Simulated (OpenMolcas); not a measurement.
# A workflow on CH5AlO2 (SMILES C[Al](O)O), part 3 of 3

OpenMolcas 26.06.

## Step 6: An energy scan at MC-PDFT[tPBE](2,2)/ANO-R1 (sfX2C, RICD fitting) (run 5)

File step5.input:

```
>>> EXPORT MOLCAS_PRINT=2
>>> COPY $CurrDir/step2.RasOrb $Project.RasOrb
>>> ForEach K in (1, 2, 3, 4, 5, 6, 7, 8, 9)

&gateway
  coord
  $CurrDir/point$K.xyz
  basis
  ANO-R1
  group
  NoSym
  ricd

&seward

&rasscf
  fileorb
  $Project.RasOrb
  spin
  1
  nactel
  2 0 0
  inactive
  19
  ras2
  2
  orblisting
  Nothing
  orbappear
  Compact

&mcpdft
  ksdft
  T:PBE
>>> EndDo
```

The run is started by

```bash
$ export MOLCAS_MEM=1860
$ pymolcas step5.input > step5.log
```

The log of the run:

```text
--- Start Module: gateway ---

                                              &GATEWAY

                       available to each process: 1.9 GB of memory, 1 thread

++    Symmetry information:
      ---------------------

                    Character Table for C1

                             E
                    a        1  x, y, xy, Rz, z, xz, Ry, yz, Rx, I
--

++    Basis set information:
      ----------------------

      Basis set label: C.ANO-R...3S2P1D.

      Electronic valence basis set:
      ------------------
      Associated Effective Charge   6.000000 au
      Associated Actual Charge      6.000000 au
      Nuclear Model: Finite nucleus - Gaussian distribution
        Gaussian exponent, Xi/bohr**(-2):  6.80775E+08

      Shell  nPrim  nBasis  Cartesian Spherical Contaminant
         s      12       3        X
         p       7       2        X
         d       3       1                 X

      Basis set label: AL.ANO-R...4S3P1D.

      Electronic valence basis set:
      ------------------
      Associated Effective Charge  13.000000 au
      Associated Actual Charge     13.000000 au
      Nuclear Model: Finite nucleus - Gaussian distribution
        Gaussian exponent, Xi/bohr**(-2):  4.43360E+08

      Shell  nPrim  nBasis  Cartesian Spherical Contaminant
         s      16       4        X
         p      11       3        X
         d       7       1                 X

      Basis set label: O.ANO-R...3S2P1D.

      Electronic valence basis set:
      ------------------
      Associated Effective Charge   8.000000 au
      Associated Actual Charge      8.000000 au
      Nuclear Model: Finite nucleus - Gaussian distribution
        Gaussian exponent, Xi/bohr**(-2):  5.86314E+08

      Shell  nPrim  nBasis  Cartesian Spherical Contaminant
         s      13       3        X
         p       8       2        X
         d       4       1                 X

      Basis set label: H.ANO-R...2S1P.

      Electronic valence basis set:
      ------------------
      Associated Effective Charge   1.000000 au
      Associated Actual Charge      1.000000 au
      Nuclear Model: Finite nucleus - Gaussian distribution
        Gaussian exponent, Xi/bohr**(-2):  2.12482E+09

      Shell  nPrim  nBasis  Cartesian Spherical Contaminant
         s       7       2        X
         p       4       1        X
--

++    Molecular structure info:
      -------------------------

                    ************************************************
                    **** Cartesian Coordinates / bohr, angstrom ****
                    ************************************************

     Center  Label                x              y              z                     x              y              z
        1      C1              -0.085565       2.022209      -2.142623             -0.045279       1.070107      -1.133827
        2      AL2             -0.040552      -0.647464       0.351287             -0.021459      -0.342623       0.185893
        3      O3               1.771752      -3.236313      -0.201175              0.937571      -1.712583      -0.106457
[... 5 lines of this table left out ...]
        9      H9              -1.897869      -1.524939       4.355295             -1.004309      -0.806963       2.304723

                    ***************************************
                    *    InterNuclear Distances / bohr    *
                    ***************************************

               1 C1            2 AL2           3 O3            4 O4            5 H5            6 H6
    1 C1       0.000000
    2 AL2      3.653596        0.000000
    3 O3       5.905159        3.208084        0.000000
    4 O4       5.918750        3.208490        5.620558        0.000000
[... 4 lines of this table left out ...]
    9 H9       7.621656        4.500186        6.095600        1.803881        8.807490        7.849726

               7 H7            8 H8            9 H9
    7 H7       0.000000
    8 H8       8.246246        0.000000
    9 H9       8.773721        6.037854        0.000000

                    *******************************************
                    *    InterNuclear Distances / angstrom    *
                    *******************************************

               1 C1            2 AL2           3 O3            4 O4            5 H5            6 H6
    1 C1       0.000000
    2 AL2      1.933400        0.000000
    3 O3       3.124875        1.697645        0.000000
    4 O4       3.132068        1.697860        2.974271        0.000000
[... 4 lines of this table left out ...]
    9 H9       4.033207        2.381396        3.225653        0.954573        4.660723        4.153896

               7 H7            8 H8            9 H9
    7 H7       0.000000
    8 H8       4.363725        0.000000
    9 H9       4.642853        3.195095        0.000000

                    **************************************
                    *    Valence Bond Angles / degree    *
                    **************************************
                          Atom centers                 Phi
                      5 H5       1 C1       6 H6       108.41
                      5 H5       1 C1       7 H7       106.76
                      6 H6       1 C1       7 H7       107.91
--

            Nuclear Potential Energy            158.81058409 au

--- Stop Module: gateway /rc=_RC_ALL_IS_WELL_ ---

--- Start Module: seward ---

                                              &SEWARD

                       available to each process: 1.9 GB of memory, 1 thread

[... 126 lines left out ...]
      Convergence after 11 iterations
[... 12 lines left out ...]
      conf/sym  11     Coeff  Weight
[... 14 lines left out ...]
      RASSCF energy for state  1                   -433.14334323
[... 42 lines left out ...]
      Dipole Moment (debye):
[... 110 lines left out ...]
      Wave function energy weight                0.00
[... 261 lines left out ...]
      Nuclear repulsion energy =  158.33386917
[... 89 lines left out ...]
      printout of CI-coefficients larger than  0.05 for root  1
[... 9 lines left out ...]
      *                                                    Final results                                                     *
[... 19 lines left out ...]
::    RASSCF root number  1 Total energy:   -433.15475429
[... 84 lines left out ...]
      Spin density orbitals for root   1 are written to the SPDORB.1 file
[... 117 lines left out ...]
      Total MCPDFT energy for state   1                                  -434.32332264
[... 278 lines left out ...]
      Convergence after 10 iterations
[... 12 lines left out ...]
      conf/sym  11     Coeff  Weight
[... 14 lines left out ...]
      RASSCF energy for state  1                   -433.15066216
[... 42 lines left out ...]
      Dipole Moment (debye):
[... 110 lines left out ...]
      Wave function energy weight                0.00
[... 261 lines left out ...]
      Nuclear repulsion energy =  157.38200911
[... 89 lines left out ...]
      printout of CI-coefficients larger than  0.05 for root  1
[... 9 lines left out ...]
      *                                                    Final results                                                     *
[... 19 lines left out ...]
::    RASSCF root number  1 Total energy:   -433.13096794
[... 84 lines left out ...]
      Spin density orbitals for root   1 are written to the SPDORB.1 file
[... 117 lines left out ...]
      Total MCPDFT energy for state   1                                  -434.29728106
[... 278 lines left out ...]
      Convergence after 12 iterations
[... 12 lines left out ...]
      conf/sym  11     Coeff  Weight
[... 14 lines left out ...]
      RASSCF energy for state  1                   -433.09750767
[... 42 lines left out ...]
      Dipole Moment (debye):
[... 110 lines left out ...]
      Wave function energy weight                0.00
[... 259 lines left out ...]
      Nuclear repulsion energy =  156.17993496
[... 89 lines left out ...]
      printout of CI-coefficients larger than  0.05 for root  1
[... 9 lines left out ...]
      *                                                    Final results                                                     *
[... 19 lines left out ...]
::    RASSCF root number  1 Total energy:   -433.05937054
[... 84 lines left out ...]
      Spin density orbitals for root   1 are written to the SPDORB.1 file
[... 117 lines left out ...]
      Total MCPDFT energy for state   1                                  -434.21812879
[... 276 lines left out ...]
      Convergence after 12 iterations
[... 12 lines left out ...]
      conf/sym  11     Coeff  Weight
[... 14 lines left out ...]
      RASSCF energy for state  1                   -433.02674051
[... 42 lines left out ...]
      Dipole Moment (debye):
[... 110 lines left out ...]
      Wave function energy weight                0.00
[... 259 lines left out ...]
      Nuclear repulsion energy =  154.93645496
[... 89 lines left out ...]
      printout of CI-coefficients larger than  0.05 for root  1
[... 9 lines left out ...]
      *                                                    Final results                                                     *
[... 19 lines left out ...]
::    RASSCF root number  1 Total energy:   -433.00397290
[... 84 lines left out ...]
      Spin density orbitals for root   1 are written to the SPDORB.1 file
[... 117 lines left out ...]
      Total MCPDFT energy for state   1                                  -434.15028059
[... 276 lines left out ...]
      Convergence after 10 iterations
[... 12 lines left out ...]
      conf/sym  11     Coeff  Weight
[... 14 lines left out ...]
      RASSCF energy for state  1                   -432.99369527
[... 42 lines left out ...]
      Dipole Moment (debye):
[... 17 lines left out ...]
++    Static properties:
      ------------------

      LoProp Charges per center

                   C1       AL2      O3       O4       H5       H6       H7       H8       H9
      Nuclear      6.0000  13.0000   8.0000   8.0000   1.0000   1.0000   1.0000   1.0000   1.0000
      Electronic  -6.7601 -11.9113  -8.8281  -8.8308  -1.0146  -0.7479  -0.7510  -0.5792  -0.5771

      Total       -0.7601   1.0887  -0.8281  -0.8308  -0.0146   0.2521   0.2490   0.4208   0.4229
--

      Natural Bond Order analysis for root number:  1

++    Natural Bond Order analysis
      ---------------------------
      Based on LoProp computed density
      -------------------------------------------------------------------------------------
      Atom A       Atom B       Bond Order
      -------------------------------------------------------------------------------------
      NBO located      0.997 non-bonded electrons on atom C1
      NBO located      0.992 non-bonded electrons on atom AL2
      NBO located      1.000 non-bonded electrons on atom AL2
      NBO located      0.997 non-bonded electrons on atom AL2
      NBO located      0.998 non-bonded electrons on atom AL2
      NBO located      0.997 non-bonded electrons on atom AL2
      NBO located      0.999 non-bonded electrons on atom O3
      NBO located      0.999 non-bonded electrons on atom O4
      The remaining   14.262 electrons are to be considered as diffuse
--

--

      Average orbitals are written to the RASORB file
      Natural orbitals for root   1 are written to the RASORB.1 file
      Spin density orbitals for root   1 are written to the SPDORB.1 file

--- Stop Module: rasscf /rc=_RC_ALL_IS_WELL_ ---
--- Module rasscf spent 2 seconds ---

--- Start Module: mcpdft ---

                                              &MCPDFT

                       available to each process: 1.9 GB of memory, 1 thread

 ###############################################################################
 ###    WARNING: Deprecation warning: KSDF should be replaced                ###
 ###    with FUNC keyword                                                    ###
 ###############################################################################

++    Wave function specifications:
      -----------------------------

      Number of closed shell electrons          38
      Number of electrons in active shells       2
      Max number of holes in RAS1 space          0
      Max nr of electrons in RAS3 space          0
      Number of inactive orbitals               19
      Number of active orbitals                  2
      Number of secondary orbitals              64
      Spin quantum number                      0.0
      State symmetry                             1
      Number of CSFs                             3
      Number of RASSCF root(s) available         1
--

++    Orbital specifications:
      -----------------------

      Symmetry species                           1
                                                 a
      Frozen orbitals                            0
      Inactive orbitals                         19
      Active orbitals                            2
      RAS1 orbitals                              0
      RAS2 orbitals                              2
      RAS3 orbitals                              0
      Secondary orbitals                        64
      Deleted orbitals                           0
      Number of basis functions                 85
--

++    MCPDFT specifications:
      ----------------------

      Cholesky decomposition                     On
      Type of calculation                        MC-PDFT
      On-Top Functional                          T:PBE
      Exchange scaling factor                    1.00
      Correlation scaling factor                 1.00
      Wave function energy weight                0.00
--

      Numerical integration parameters
      --------------------------------
      Radial quadrature type:                         MHL
      Size of radial grid:                            75
      Lebedev angular grid:                           29
      Angular grid pruned with the crowding factor:  3.00E+00
                                 and fading factor:  6.00E+00
      Screening threshold for integral computation:   1.00E-11
      Radial quadrature accuracy:                     1.00E-25
      Maximum batch size:                             128
      AO values are stored on disk

++    DFT functional specifications:
      ------------------------------
      Using Libxc version: 6.2.2
      Please cite the following reference:
      S. Lehtola, C. Steigemann, M. J.T. Oliveira, and M. A.L. Marques.,  SoftwareX 7, 1–5 (2018) doi:10.1016/j.softx.2017.11.002

      * Perdew, Burke & Ernzerhof
        - J. P. Perdew, K. Burke, and M. Ernzerhof.,  Phys. Rev. Lett. 77, 3865 (1996) doi:10.1103/PhysRevLett.77.3865
        - J. P. Perdew, K. Burke, and M. Ernzerhof.,  Phys. Rev. Lett. 78, 1396 (1997) doi:10.1103/PhysRevLett.78.1396
      * Perdew, Burke & Ernzerhof
        - J. P. Perdew, K. Burke, and M. Ernzerhof.,  Phys. Rev. Lett. 77, 3865 (1996) doi:10.1103/PhysRevLett.77.3865
        - J. P. Perdew, K. Burke, and M. Ernzerhof.,  Phys. Rev. Lett. 78, 1396 (1997) doi:10.1103/PhysRevLett.78.1396
--
   File JOBOLD not found -- use JOBIPH.
      The MO-coefficients are taken from the file:
      JOBIPH
 Reference MC-SCF energies taken from JOBIPH

++    MC-PDFT RESULTS, STATE 0001
      ---------------------------

      MCSCF reference energy                                             -432.99369527

      Integrated total density:                                                 40.000
      Integrated alpha density before functional transformation:                20.000
      Integrated  beta density before functional transformation:                20.000
      Integrated alpha density  after functional transformation:                20.955
      Integrated  beta density  after functional transformation:                19.045
      Integrated alpha tau     before functional transformation:                 0.000
      Integrated  beta tau     before functional transformation:                 0.000
      Integrated alpha tau      after functional transformation:                 0.000
      Integrated  beta tau      after functional transformation:                 0.000
      NOTE:
      Densities after transformation are intermediate quantities
      and should not be interpreted as real spin densities

      Exchange energy scaling factor                                          1.000000
      Correlation energy scaling factor                                       1.000000

      Integrated alpha exchange energy                                      -21.183498
      Integrated beta  exchange energy                                      -20.457895
      Integrated  correlation   energy                                       -1.331112

      Nuclear Repulsion energy                                            154.19245502
      CASSCF contribution energy                                         -391.16457003
      On-top energy                                                       -42.97250527

      Total MCPDFT energy for state   1                                  -434.13707530
--

::    MCPDFT root number  1 Total energy:   -434.13707530

--- Stop Module: mcpdft /rc=_RC_ALL_IS_WELL_ ---
--- Module mcpdft spent 1 second ---

>>> END FOREACH

.##################.
.# Happy landing! #.
.##################.

    Timing: Wall=58.45 User=53.94 System=4.41
```

Run time: 59 s. Hardware: 1 thread of Arm Neoverse V2, shared host; peak memory 0.087 GiB.

The scan, from its lowest point:

| H5–C1 (Å) | energy (kJ/mol) |
| --- | --- |
| 0.984 | 27.9 |
| 1.093 | 0.0 |
| 1.203 | 12.8 |
| 1.367 | 68.4 |
| 1.585 | 163.6 |
| 1.858 | 276.2 |
| 2.186 | 378.1 |
| 2.624 | 454.3 |
| 3.280 | 489.0 |

## Step 7: Results

This closing draws on all 3 parts.

```
                                                   quantity          value
                             run 1, HF/ANO-R0: total energy  -432.37271 Eh
                            run 1, HF/ANO-R0: dipole moment         2.86 D
                              run 1, HF/ANO-R0: HOMO energy      -11.43 eV
                              run 1, HF/ANO-R0: LUMO energy        3.84 eV
                            run 1, HF/ANO-R0: HOMO–LUMO gap       15.26 eV
                    run 2, CASSCF(2,2)/ANO-R1: total energy  -433.15476 Eh
  run 2, CASSCF(2,2)/ANO-R1: dipole moment (CASSCF density)         1.87 D
       run 3, CASPT2(2,2)/ANO-R1: lowest energy of the scan  -433.73105 Eh
    run 4, SC-NEVPT2(2,2)/ANO-R1: lowest energy of the scan  -433.72846 Eh
run 5, MC-PDFT[tPBE](2,2)/ANO-R1: lowest energy of the scan  -434.32332 Eh
```
